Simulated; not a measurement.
# TaN: symmetry broken, then relaxed, part 2 of 2

Aim: for TaN, break the symmetry and see whether a relaxation comes back.

DFT r2SCAN, scalar-relativistic, plane waves, PAW.

## (5) Relaxation of the disturbed structure

Contents of input.yaml:

```yaml
crystal:
  lattice:
    - [5.2392842521, 0.0, 0.0]
    - [-2.6196421261, 4.53735326, 0.0]
    - [0.0, 0.0, 2.9047770841]
  atoms:
    - { symbol: Ta, position: [0.006980493, 0.0024407162, 0.0090465402] }
    - { symbol: Ta, position: [0.3329341943, 0.6602562848, 0.4986375771] }
    - { symbol: Ta, position: [0.6681862136, 0.3407399071, 0.5013046238] }
    - { symbol: "N", position: [0.4946711616, -0.0058571435, -0.0037777356] }
    - { symbol: "N", position: [0.4948429937, 0.5007056721, -0.0051217798] }
    - { symbol: "N", position: [0.0023849438, 0.5017145634, -8.92257e-05] }
basis:
  ecutwfc: 500
kpoints:
  mp_grid: { grid: [6, 6, 12] }
hamiltonian:
  xc: r2scan
scf:
  occupations: { method: gaussian, width: 0.15 }
output:
  forces: true
  stress: true
  eigenvalues: true
relax:
  adjacent_minimum: "off"
  f_tol: 0.01
  max_steps: 80
  cell: { stress_tol: 0.1 }
```

Command:

```bash
dft run input.yaml --threads 2 --pin off --max-ram 5120MiB --backend cpu --events-out ev --progress --plain --runs-dir out
```

Log:

```text
Warning: RAYON_NUM_THREADS=2 ignored (pool sized by the plan → 2); use --threads N
Engine: dft, x86_64-unknown-linux-gnu
Pseudopotentials: kind: paw
Pseudopotential: Ta, paw, valence charge 13, recommended cutoff 500 eV (meta_gga), Ta.paw
Pseudopotential: N, paw, valence charge 5, recommended cutoff 500 eV (meta_gga), N.paw
Functional definition: r2SCAN
  parameter k0 = 0.174
  parameter k1 = 0.065
  parameter a1 = 4.9479
  exchange = r2scan_x(k0 = k0, k1 = k1, a1 = a1)
  correlation = r2scan_c
Crystal: 6 atoms, lattice volume = 69.054 Å³
Basis set: ecut = 500 eV, 1763 PW (Γ), exchange–correlation on 160×160×96 points (64 copies of the dense FFT grid, shifted against one another)
Bands: 33, of which v1, the nominal top of the filled ones, is band 27 counted from 1 (26 counted from 0)
Symmetry: 1 space group operations
Space group: P1 (ITA 1), of the structure as read, at distance tolerance 4.1e-5 Å
k-points: 220 of 432 (time reversal used)
Non-local potential: Ta, projectors of the file, l = 0: 3, l = 1: 2, l = 2: 2, l = 3: 1
Non-local potential: N, projectors of the file, l = 0: 2, l = 1: 2, l = 2: 1
PAW form: soft (Blöchl's): semilocal exchange-correlation on the pseudo side does not see the compensation charge
PAW frozen core: Ta, regenerated for the run's functional (the file was generated under x = pbe(κ = 0.804, μ = 0.2195149727645171), c = pbe(β = 0.06672455060314922))
PAW frozen core: N, regenerated for the run's functional (the file was generated under x = pbe(κ = 0.804, μ = 0.2195149727645171), c = pbe(β = 0.06672455060314922))
PAW one-centre angular grid: Ta, 590 points (default); XC on 160 Gauss nodes
PAW one-centre angular grid: N, 302 points (default); XC on 160 Gauss nodes
Initial density: superposition of atomic densities (neutral atoms: chi_scale 0, normalization atom), corrected by the library's trained network
Initial wavefunctions: pseudopotential atomic-orbital guess
Functional: x = r2scan, c = r2scan; τ floored in thin density (d = 2e-4 eV/Å³)
SCF iter   1: F=—  HF=-30992.416561 eV  |F-HF|=—  |Δ(HF+E_count)|=         —  Δρ=1.38e-2  dr2=1.72e-1  dr2_τ=4.61e-1  ethr=1.77e-3  ⟨swp⟩=5.2  Hψ=29526  notcnv=0
preconditioner: auto → Kerker (q_TF=auto, 2.619 Å⁻¹)  [metal: Δε(μ)=0.012 eV  Ē_g=9.852 eV  σ=0.150 eV  W_gap=0.05  n_scr=26 (ndim 8)  ℏωp=24.5 eV  f_vac=0.000  D(μ)=0.80/eV (n_scr^D=6)]
SCF iter   2: F=—  HF=-30992.597621 eV  |F-HF|=—  |Δ(HF+E_count)|=   1.81e-1  Δρ=8.09e-3  dr2=4.12e-2  dr2_τ=3.46e-3  ethr=3.19e-4  ⟨swp⟩=2.0  Hψ=13285  notcnv=0  defer=258
SCF iter   3: F=—  HF=-30992.601575 eV  |F-HF|=—  |Δ(HF+E_count)|=   3.95e-3  Δρ=2.37e-3  dr2=4.17e-3  dr2_τ=6.81e-4  ethr=7.62e-5  ⟨swp⟩=2.0  Hψ=9930  notcnv=0  defer=258
SCF iter   4: F=—  HF=-30992.601580 eV  |F-HF|=—  |Δ(HF+E_count)|=   4.65e-6  Δρ=9.57e-4  dr2=6.34e-4  dr2_τ=1.71e-4  ethr=7.72e-6  ⟨swp⟩=2.0  Hψ=10275  notcnv=0  defer=258
SCF iter   5: F=—  HF=-30992.601594 eV  |F-HF|=—  |Δ(HF+E_count)|=   1.36e-5  Δρ=2.60e-4  dr2=4.78e-5  dr2_τ=2.09e-6  ethr=1.17e-6  ⟨swp⟩=2.0  Hψ=10260  notcnv=0  defer=258
SCF iter   6: F=—  HF=-30992.601610 eV  |F-HF|=—  |Δ(HF+E_count)|=   1.60e-5  Δρ=5.27e-5  dr2=2.63e-6  dr2_τ=2.26e-7  ethr=8.85e-8  ⟨swp⟩=2.0  Hψ=11230  notcnv=0  defer=274
SCF iter   7: F=—  HF=-30992.601610 eV  |F-HF|=—  |Δ(HF+E_count)|=   1.22e-7  Δρ=1.65e-5  dr2=1.67e-7  dr2_τ=2.67e-8  ethr=4.86e-9  ⟨swp⟩=2.0  Hψ=10276  notcnv=0  defer=276
SCF iter   8: F=-30992.601610 eV  HF=-30992.601610 eV  |F-HF|=8.29e-9  |Δ(HF+E_count)|=   2.60e-8  Δρ=5.02e-6  dr2=1.85e-8  dr2_τ=3.06e-9  ethr=1.85e-10  ⟨swp⟩=10.6  Hψ=31326  notcnv=0
SCF 1 converged in 8 iterations: F = -30992.601610 eV  dr2 = 1.85e-8
relax step   1: F+E_penalty+E_count = -30992.60160968 eV  Δ(F+E_penalty+E_count) = +0.000e0 eV  max|allowed force component| = 1.139e0 eV/Å  Δτ_max = 0.0000 Å  P = +0.513 GPa  Ω = 69.054 Å³  (8 SCF iters, dr2 threshold 1.00e-7 eV, accepted)
Crystal: 6 atoms, lattice volume = 69.057 Å³
Initial density: handed on by an earlier stage of this run
Initial wavefunctions: those handed on with the density
iter 1 solved again at ethr=1.71e-4 eV; its pass at ethr=3.10e-3 eV (dr2=9.23e-2 eV) is discarded
SCF iter   1: F=—  HF=-30991.782667 eV  |F-HF|=—  |Δ(HF+E_count)|=         —  Δρ=1.24e-2  dr2=9.77e-2  dr2_τ=3.16e0  ethr=1.71e-4  ⟨swp⟩=1.2  Hψ=41621  notcnv=0
preconditioner: auto → Kerker (q_TF=auto, 2.619 Å⁻¹)  [metal: Δε(μ)=0.013 eV  Ē_g=9.748 eV  σ=0.150 eV  W_gap=0.05  n_scr=26 (ndim 8)  ℏωp=24.5 eV  f_vac=0.000  D(μ)=0.67/eV (n_scr^D=0)]
SCF iter   2: F=—  HF=-30992.539378 eV  |F-HF|=—  |Δ(HF+E_count)|=   7.57e-1  Δρ=7.83e-3  dr2=4.10e-2  dr2_τ=2.59e-3  ethr=1.71e-4  ⟨swp⟩=2.0  Hψ=14131  notcnv=0  defer=1
SCF iter   3: F=—  HF=-30992.537604 eV  |F-HF|=—  |Δ(HF+E_count)|=   1.77e-3  Δρ=3.62e-3  dr2=8.51e-3  dr2_τ=6.83e-4  ethr=7.59e-5  ⟨swp⟩=1.6  Hψ=10019  notcnv=0  defer=2
SCF iter   4: F=—  HF=-30992.538667 eV  |F-HF|=—  |Δ(HF+E_count)|=   1.06e-3  Δρ=1.75e-3  dr2=2.74e-3  dr2_τ=2.49e-4  ethr=1.58e-5  ⟨swp⟩=2.0  Hψ=11059  notcnv=0  defer=2
SCF iter   5: F=—  HF=-30992.538468 eV  |F-HF|=—  |Δ(HF+E_count)|=   2.00e-4  Δρ=2.97e-4  dr2=1.05e-4  dr2_τ=6.59e-6  ethr=5.08e-6  ⟨swp⟩=2.0  Hψ=11060  notcnv=0  defer=2
SCF iter   6: F=—  HF=-30992.538478 eV  |F-HF|=—  |Δ(HF+E_count)|=   1.03e-5  Δρ=1.10e-4  dr2=1.52e-5  dr2_τ=1.14e-6  ethr=1.95e-7  ⟨swp⟩=2.0  Hψ=11109  notcnv=0  defer=3
SCF iter   7: F=—  HF=-30992.538479 eV  |F-HF|=—  |Δ(HF+E_count)|=   8.65e-7  Δρ=5.44e-5  dr2=2.92e-6  dr2_τ=3.21e-7  ethr=2.82e-8  ⟨swp⟩=2.0  Hψ=10388  notcnv=0  defer=3
SCF iter   8: F=-30992.538478 eV  HF=-30992.538479 eV  |F-HF|=2.12e-7  |Δ(HF+E_count)|=   1.85e-7  Δρ=1.94e-5  dr2=4.28e-7  dr2_τ=2.00e-8  ethr=1.11e-9  ⟨swp⟩=9.1  Hψ=36255  notcnv=0
SCF 2 converged in 8 iterations: F = -30992.538478 eV  dr2 = 4.28e-7
relax step   2: F+E_penalty+E_count = -30992.53847846 eV  Δ(F+E_penalty+E_count) = +6.313e-2 eV  max|allowed force component| = 1.493e0 eV/Å  Δτ_max = 0.1949 Å  P = +0.745 GPa  Ω = 69.057 Å³  energy of the carried Pulay correction = -1.711e-6 eV  (8 SCF iters, dr2 threshold 6.00e-7 eV, rejected (line search))
Crystal: 6 atoms, lattice volume = 69.041 Å³
iter 1 solved again at ethr=2.14e-4 eV; its pass at ethr=3.10e-3 eV (dr2=1.16e-1 eV) is discarded
SCF iter   1: F=—  HF=-30992.103941 eV  |F-HF|=—  |Δ(HF+E_count)|=         —  Δρ=1.11e-2  dr2=1.17e-1  dr2_τ=2.58e0  ethr=2.14e-4  ⟨swp⟩=1.1  Hψ=40815  notcnv=0
preconditioner: auto → Kerker (q_TF=auto, 2.619 Å⁻¹)  [metal: Δε(μ)=0.032 eV  Ē_g=9.821 eV  σ=0.150 eV  W_gap=0.12  n_scr=26 (ndim 8)  ℏωp=24.5 eV  f_vac=0.000  D(μ)=0.70/eV (n_scr^D=0)]
SCF iter   2: F=—  HF=-30992.740211 eV  |F-HF|=—  |Δ(HF+E_count)|=   6.36e-1  Δρ=7.08e-3  dr2=4.72e-2  dr2_τ=2.31e-3  ethr=2.14e-4  ⟨swp⟩=2.0  Hψ=14128  notcnv=0  defer=1
SCF iter   3: F=—  HF=-30992.735798 eV  |F-HF|=—  |Δ(HF+E_count)|=   4.41e-3  Δρ=3.08e-3  dr2=1.05e-2  dr2_τ=6.64e-4  ethr=8.74e-5  ⟨swp⟩=1.9  Hψ=9953  notcnv=0  defer=1
SCF iter   4: F=—  HF=-30992.735274 eV  |F-HF|=—  |Δ(HF+E_count)|=   5.24e-4  Δρ=7.60e-4  dr2=6.25e-4  dr2_τ=8.65e-5  ethr=1.95e-5  ⟨swp⟩=2.0  Hψ=11088  notcnv=0  defer=1
SCF iter   5: F=—  HF=-30992.735243 eV  |F-HF|=—  |Δ(HF+E_count)|=   3.13e-5  Δρ=3.95e-4  dr2=1.71e-4  dr2_τ=9.54e-6  ethr=1.16e-6  ⟨swp⟩=2.0  Hψ=9907  notcnv=0  defer=1
SCF iter   6: F=—  HF=-30992.735238 eV  |F-HF|=—  |Δ(HF+E_count)|=   4.53e-6  Δρ=1.65e-4  dr2=3.54e-5  dr2_τ=2.57e-6  ethr=3.16e-7  ⟨swp⟩=2.1  Hψ=9881  notcnv=0  defer=1
SCF iter   7: F=—  HF=-30992.735237 eV  |F-HF|=—  |Δ(HF+E_count)|=   9.87e-7  Δρ=6.31e-5  dr2=4.91e-6  dr2_τ=1.58e-7  ethr=6.56e-8  ⟨swp⟩=2.1  Hψ=9636  notcnv=0  defer=1
SCF iter   8: F=—  HF=-30992.735241 eV  |F-HF|=—  |Δ(HF+E_count)|=   4.47e-6  Δρ=2.13e-5  dr2=6.70e-7  dr2_τ=1.68e-8  ethr=9.09e-9  ⟨swp⟩=2.0  Hψ=10859  notcnv=0  defer=1
SCF iter   9: F=—  HF=-30992.735241 eV  |F-HF|=—  |Δ(HF+E_count)|=   6.56e-8  Δρ=9.34e-6  dr2=1.17e-7  dr2_τ=5.42e-9  ethr=1.24e-9  ⟨swp⟩=2.4  Hψ=9583  notcnv=0  defer=1
SCF iter  10: F=—  HF=-30992.735241 eV  |F-HF|=—  |Δ(HF+E_count)|=   2.04e-8  Δρ=2.13e-6  dr2=2.85e-9  dr2_τ=5.29e-10  ethr=2.16e-10  ⟨swp⟩=2.0  Hψ=10955  notcnv=0  defer=1
SCF iter  11: F=-30992.735241 eV  HF=-30992.735241 eV  |F-HF|=6.55e-11  |Δ(HF+E_count)|=  9.60e-10  Δρ=4.51e-7  dr2=1.10e-10  dr2_τ=1.42e-11  ethr=1.00e-12  ⟨swp⟩=6.9  Hψ=36048  notcnv=0
SCF 3 converged in 11 iterations: F = -30992.735241 eV  dr2 = 1.10e-10
relax step   3: F+E_penalty+E_count = -30992.73524139 eV  Δ(F+E_penalty+E_count) = -1.336e-1 eV  max|allowed force component| = 6.598e-1 eV/Å  Δτ_max = 0.0975 Å  P = +0.713 GPa  Ω = 69.041 Å³  energy of the carried Pulay correction = +6.643e-6 eV  (11 SCF iters, accepted)
[... from here on, the SCF cycles and remarks between the steps are left out ...]
relax step   4: F+E_penalty+E_count = -30992.83969398 eV  Δ(F+E_penalty+E_count) = -1.045e-1 eV  max|allowed force component| = 8.099e-1 eV/Å  Δτ_max = 0.1000 Å  P = +1.183 GPa  Ω = 69.310 Å³  energy of the carried Pulay correction = -1.321e-4 eV  (8 SCF iters, dr2 threshold 6.00e-7 eV, accepted)
relax step   5: F+E_penalty+E_count = -30993.07433717 eV  Δ(F+E_penalty+E_count) = -2.346e-1 eV  max|allowed force component| = 8.183e-1 eV/Å  Δτ_max = 0.1500 Å  P = -2.224 GPa  Ω = 71.521 Å³  energy of the carried Pulay correction = -1.253e-3 eV  (8 SCF iters, dr2 threshold 6.00e-7 eV, accepted)
relax step   6: F+E_penalty+E_count = -30992.79464576 eV  Δ(F+E_penalty+E_count) = +2.797e-1 eV  max|allowed force component| = 2.182e0 eV/Å  Δτ_max = 0.1938 Å  P = -6.109 GPa  Ω = 73.410 Å³  energy of the carried Pulay correction = -2.184e-3 eV  (9 SCF iters, dr2 threshold 6.00e-7 eV, rejected (line search))
relax step   7: F+E_penalty+E_count = -30993.21396808 eV  Δ(F+E_penalty+E_count) = -1.396e-1 eV  max|allowed force component| = 9.907e-1 eV/Å  Δτ_max = 0.0969 Å  P = +0.896 GPa  Ω = 71.133 Å³  energy of the carried Pulay correction = -1.059e-3 eV  (12 SCF iters, accepted)
relax step   8: F+E_penalty+E_count = -30993.39316271 eV  Δ(F+E_penalty+E_count) = -1.792e-1 eV  max|allowed force component| = 1.115e0 eV/Å  Δτ_max = 0.1000 Å  P = +2.405 GPa  Ω = 70.491 Å³  energy of the carried Pulay correction = -7.354e-4 eV  (7 SCF iters, dr2 threshold 6.00e-7 eV, accepted)
relax step   9: F+E_penalty+E_count = -30993.70261016 eV  Δ(F+E_penalty+E_count) = -3.094e-1 eV  max|allowed force component| = 1.666e0 eV/Å  Δτ_max = 0.1344 Å  P = +3.407 GPa  Ω = 69.097 Å³  energy of the carried Pulay correction = -2.218e-5 eV  (8 SCF iters, dr2 threshold 6.00e-7 eV, accepted)
relax step  10: F+E_penalty+E_count = -30994.13068483 eV  Δ(F+E_penalty+E_count) = -4.281e-1 eV  max|allowed force component| = 3.158e0 eV/Å  Δτ_max = 0.1866 Å  P = +7.458 GPa  Ω = 66.974 Å³  energy of the carried Pulay correction = +1.092e-3 eV  (8 SCF iters, dr2 threshold 6.00e-7 eV, accepted)
relax step  11: F+E_penalty+E_count = -30994.79513282 eV  Δ(F+E_penalty+E_count) = -6.644e-1 eV  max|allowed force component| = 1.849e0 eV/Å  Δτ_max = 0.1945 Å  P = +6.396 GPa  Ω = 66.712 Å³  energy of the carried Pulay correction = +1.232e-3 eV  (8 SCF iters, dr2 threshold 6.00e-7 eV, accepted)
relax step  12: F+E_penalty+E_count = -30995.48753586 eV  Δ(F+E_penalty+E_count) = -6.924e-1 eV  max|allowed force component| = 5.001e-1 eV/Å  Δτ_max = 0.1149 Å  P = +2.804 GPa  Ω = 67.503 Å³  energy of the carried Pulay correction = +8.109e-4 eV  (8 SCF iters, dr2 threshold 6.00e-7 eV, accepted)
relax step  13: F+E_penalty+E_count = -30995.54494536 eV  Δ(F+E_penalty+E_count) = -5.741e-2 eV  max|allowed force component| = 1.910e-2 eV/Å  Δτ_max = 0.0371 Å  P = -0.549 GPa  Ω = 68.266 Å³  energy of the carried Pulay correction = +4.098e-4 eV  (6 SCF iters, dr2 threshold 6.00e-7 eV, accepted)
relax step  14: F+E_penalty+E_count = -30995.54541346 eV  Δ(F+E_penalty+E_count) = -4.681e-4 eV  max|allowed force component| = 3.250e-3 eV/Å  Δτ_max = 0.0017 Å  P = +0.009 GPa  Ω = 68.140 Å³  energy of the carried Pulay correction = +4.757e-4 eV  (4 SCF iters, dr2 threshold 6.00e-7 eV, accepted)
Initial wavefunctions: pseudopotential atomic-orbital guess (no wavefunctions were taken with the density)
iter 1 solved again at ethr=2.45e-8 eV; its pass at ethr=3.10e-3 eV (dr2=1.32e-5 eV) is discarded
SCF iter   1: F=—  HF=-30995.544970 eV  |F-HF|=—  |Δ(HF+E_count)|=         —  Δρ=4.77e-5  dr2=4.52e-7  dr2_τ=9.39e-7  ethr=2.45e-8  ⟨swp⟩=4.2  Hψ=55032  notcnv=0
preconditioner: auto → Resta (q_TF=auto, 2.625 Å⁻¹)  ε∞=7.0  [insulator: Δε(μ)=0.208 eV  Ē_g=10.094 eV  σ=0.150 eV  W_gap=0.63  n_scr=26 (ndim 8)  ℏωp=24.6 eV  f_vac=0.000  D(μ)=0.43/eV (n_scr^D=0)  ε∞_Penn≈7.0]
SCF iter   2: F=—  HF=-30995.544978 eV  |F-HF|=—  |Δ(HF+E_count)|=   7.38e-6  Δρ=2.73e-5  dr2=1.83e-7  dr2_τ=5.36e-8  ethr=8.37e-10  ⟨swp⟩=2.8  Hψ=10633  notcnv=0
SCF iter   3: F=—  HF=-30995.544978 eV  |F-HF|=—  |Δ(HF+E_count)|=   1.71e-7  Δρ=5.64e-6  dr2=2.10e-8  dr2_τ=4.81e-9  ethr=3.39e-10  ⟨swp⟩=2.0  Hψ=10562  notcnv=0
SCF iter   4: F=—  HF=-30995.544978 eV  |F-HF|=—  |Δ(HF+E_count)|=   1.94e-9  Δρ=2.49e-6  dr2=1.51e-9  dr2_τ=4.23e-10  ethr=3.89e-11  ⟨swp⟩=2.0  Hψ=10466  notcnv=0
SCF iter   5: F=-30995.544978 eV  HF=-30995.544978 eV  |F-HF|=1.06e-10  |Δ(HF+E_count)|=   1.05e-9  Δρ=4.93e-7  dr2=1.91e-10  dr2_τ=3.20e-11  ethr=1.00e-12  ⟨swp⟩=5.8  Hψ=29962  notcnv=0
SCF 15 converged in 5 iterations: F = -30995.544978 eV  dr2 = 1.91e-10
relax step  15: F+E_penalty+E_count = -30995.54497804 eV  Δ(F+E_penalty+E_count) = +4.354e-4 eV  max|allowed force component| = 3.525e-3 eV/Å  Δτ_max = 0.0000 Å  P = +0.002 GPa  Ω = 68.140 Å³  stress off target by 4.33e-2 GPa  SCF on the basis re-selected at this cell (its energy is not comparable with the rows above)  (5 SCF iters)
basis re-selected at this cell: Δ(F+E_penalty+E_count) = +4.354e-4 eV, ΔP = -0.007 GPa vs the last step (what re-selecting the basis moved, of the pressure what is left beyond the Pulay correction that the steps carried, after the strain that the cell walked since its last selection, with what the two solves' SCF thresholds leave and, on support functions, any second-order correction that the steps lacked; it is no measure of the basis error at this ecutwfc). This SCF's stress stands 4.33e-2 GPa from its target on what of the cell is left free (relax.cell.stress_tol is 1.00e-1 GPa) and its largest allowed force component is 3.53e-3 eV/Å (relax.f_tol is 1.00e-2 eV/Å): within both
SCF converged after 5 iterations
Free energy (F): -30995.544978 eV
Harris-Foulkes:  -30995.544978 eV  (|F-HF|=1.06e-10)
Internal energy: -30995.540191 eV  (E = F + TS)
E sigma→0 (E₀):  -30995.542584 eV
Entropy (-TS):   -0.004787 eV (-0.798 meV/atom)
Fermi energy:    19.648478 eV
--- Per-component energies (eV) ---
  E_band       = -268.065790
  E_kinetic    = 1503.088549
  E_local      = -2035.370521  (includes V_loc(G=0)·N_el)
  E_nonlocal   = 179.181816
  E_hartree    = 691.833682
  E_xc         = -796.279643
  E_vxc        = -924.091181  (∫ρ·V_xc dr)
  E_paw        = -25656.738133  (= ΣΔE_a)
  E_vpaw       = -422.056334  (= ΣTr[D̂ρ^β])
  E_aug_tail   = 0.000297  (compensation charges beyond the density's cutoff)
  E_vtau       = 47.514250  (kinetic-family band-sum trace: ∫τ·v_τ [+ j·A + Jᵃ·Aᵃ] dr)
  E_ewald      = -4878.898704
  E_core_change = -2.357535  (= ΣΔE_core)
  E_smearing   = -0.004787  (= −TS)
  E_closure    = -0.000000  (closes the sum)
  Σ components = -30995.544978   (vs F -30995.544978, Δ=0.00e0)
--- Forces (eV/Å), atoms counted from 1 ---
  atom   1  Ta    -0.00131599    -0.00145676     0.00023906
  atom   2  Ta    -0.00028442     0.00024381     0.00005301
  atom   3  Ta    -0.00013856     0.00004541     0.00007331
  atom   4  N     -0.00107805    -0.00076927    -0.00032049
  atom   5  N      0.00109951     0.00352516    -0.00021202
  atom   6  N      0.00171862    -0.00158917     0.00016717
  max |Σ_I F_I| component: 1.10e-6 eV/Å
--- Stress (GPa, compression-positive) ---
       -0.018135       0.002349       0.000183
        0.002349      -0.017748      -0.000410
        0.000183      -0.000410       0.043248
  P = ⅓ Tr σ = 0.0025 GPa (0.025 kbar)
--- Band table (eV; the first three rows and the last of 220) ---
  k-point 0: bands = ["-51.6759", "-51.6284", "-50.9803", "-17.8355", "-17.8355", "-17.4682", "-17.4682", "-17.2869", "-17.1756", "-16.9967", "-16.9967", "-16.3497", "0.3000", "2.9629", "2.9629", "9.9986", "12.8010", "12.8011", "12.9526", "13.6621", "13.6623", "14.4072", "14.4074", "15.1062", "16.1169", "17.7083", "18.7290", "18.7295", "20.4524", "20.4525", "21.5746", "21.7597", "21.7598"]
  k-point 1: bands = ["-51.6727", "-51.6253", "-50.9774", "-17.8251", "-17.8251", "-17.4577", "-17.4577", "-17.3496", "-17.2308", "-16.9956", "-16.9956", "-16.4000", "0.4323", "2.9264", "2.9265", "10.2332", "12.6899", "12.6900", "13.0703", "13.5822", "13.5823", "14.3801", "14.3803", "14.7202", "16.3606", "18.0637", "18.4129", "18.4132", "20.8452", "20.8453", "21.6898", "21.8163", "21.8165"]
  k-point 2: bands = ["-51.6639", "-51.6169", "-50.9694", "-17.7965", "-17.7965", "-17.5177", "-17.4285", "-17.4285", "-17.3795", "-16.9932", "-16.9931", "-16.5356", "0.8018", "2.8244", "2.8244", "10.8926", "12.3593", "12.3594", "13.1428", "13.5054", "13.5055", "14.0864", "14.2002", "14.2003", "17.1256", "17.9919", "17.9920", "18.8982", "21.2973", "21.2975", "21.7921", "21.7923", "22.0282"]
  k-point 219: bands = ["-51.6127", "-51.5975", "-50.9364", "-18.1200", "-18.0270", "-17.7070", "-17.6068", "-17.3929", "-17.2620", "-17.0366", "-16.9976", "-16.9687", "2.1293", "2.5078", "2.8378", "10.7453", "11.5871", "11.7413", "11.7830", "12.4384", "13.1060", "13.9469", "14.6907", "15.4107", "16.3162", "17.5924", "18.7134", "20.2521", "21.2689", "23.1020", "23.1974", "23.2382", "23.5007"]
--- Relaxed structure (14 steps of the walk, 12 accepted, 1 SCFs on fresh bases) ---
  F+E_penalty+E_count = -30995.54497804 eV   max|allowed force component| = 3.525e-3 eV/Å   (the final SCF, on the basis selected at the relaxed cell)
  cell:  # Å, volume = 68.1399 Å³
    - [5.201059311012929, -1.0904582588235643e-5, -3.770265980009605e-6]
    - [-2.6005390992016393, 4.504301215292916, 7.764552320113882e-6]
    - [-2.0903202981025616e-6, 3.7639569941289772e-6, 2.90859227967017]
  atoms:
    - { symbol: Ta, position: [9.720112560593604e-6, 8.43518114296319e-6, -5.284800777994264e-6] }
    - { symbol: Ta, position: [0.33333465893228575, 0.6666644212325521, 0.5000004039073224] }
    - { symbol: Ta, position: [0.6666676974832483, 0.33333241537379876, 0.5000001035291921] }
    - { symbol: N, position: [0.6076395366403965, 7.055044600358157e-6, 5.703259498807106e-6] }
    - { symbol: N, position: [0.39235303945156835, 0.39234451517753577, 3.508574802825691e-6] }
    - { symbol: N, position: [-4.652620059587016e-6, 0.6076431580903695, -4.434470038071086e-6] }
```

It took 4.7 min on 2 threads of AMD EPYC 9R45 (Zen 5), shared host; peak memory 0.91 GiB.

Step by step:

```
step  energy from step 1 (eV/cell)  largest force component (eV/Å)  pressure (GPa)  volume (Å³)
   1                        0.0000                          1.1391            0.51        69.05
   2                        0.0631                          1.4927            0.75        69.06
   3                       -0.1336                          0.6598            0.71        69.04
   4                       -0.2381                          0.8099            1.18        69.31
   5                       -0.4727                          0.8183           -2.22        71.52
   6                       -0.1930                          2.1824           -6.11        73.41
   7                       -0.6124                          0.9907            0.90        71.13
   8                       -0.7916                          1.1149            2.41        70.49
   9                       -1.1010                          1.6664            3.41        69.10
  10                       -1.5291                          3.1582            7.46        66.97
  11                       -2.1935                          1.8490            6.40        66.71
  12                       -2.8859                          0.5001            2.80        67.50
  13                       -2.9433                          0.0191           -0.55        68.27
  14                       -2.9438                          0.0032            0.01        68.14
  15                       -2.9434                          0.0035            0.00        68.14
```

Step 1 is the start. Step 15 repeats the geometry before it on a plane-wave basis chosen anew for that cell, so its energy need not be comparable with the rows above. Steps 2, 6 were tried and not accepted.

|  | before | after | change |
| --- | --- | --- | --- |
| a (Å) | 5.239 | 5.201 | -0.7 % |
| b (Å) | 5.239 | 5.201 | -0.7 % |
| c (Å) | 2.905 | 2.909 | +0.1 % |
| volume (Å³/atom) | 11.51 | 11.36 | -1.3 % |
| shortest distance (Å) | 2.051 | 2.041 | -0.5 % |
| space group (0.01 Å) | P1 | P-62m | changed |

## (6) Outcome

The summary covers parts 1 to 2. Changes of volume or cell count from the first structure of part 1.

```
                                 quantity                                       value
                  cost of the disturbance                               12.7 meV/atom
end of the relaxation, from the reference                             -477.8 meV/atom
                        final space group  P-62m (tolerance 0.05 Å; reference P6/mmm)
                            volume change                                     -1.32 %
```

**Reading.** It ends 477.8 meV/atom below the reference in P-62m: the more symmetric structure was not the lowest nearby. Spin-orbit coupling is left out for Ta.
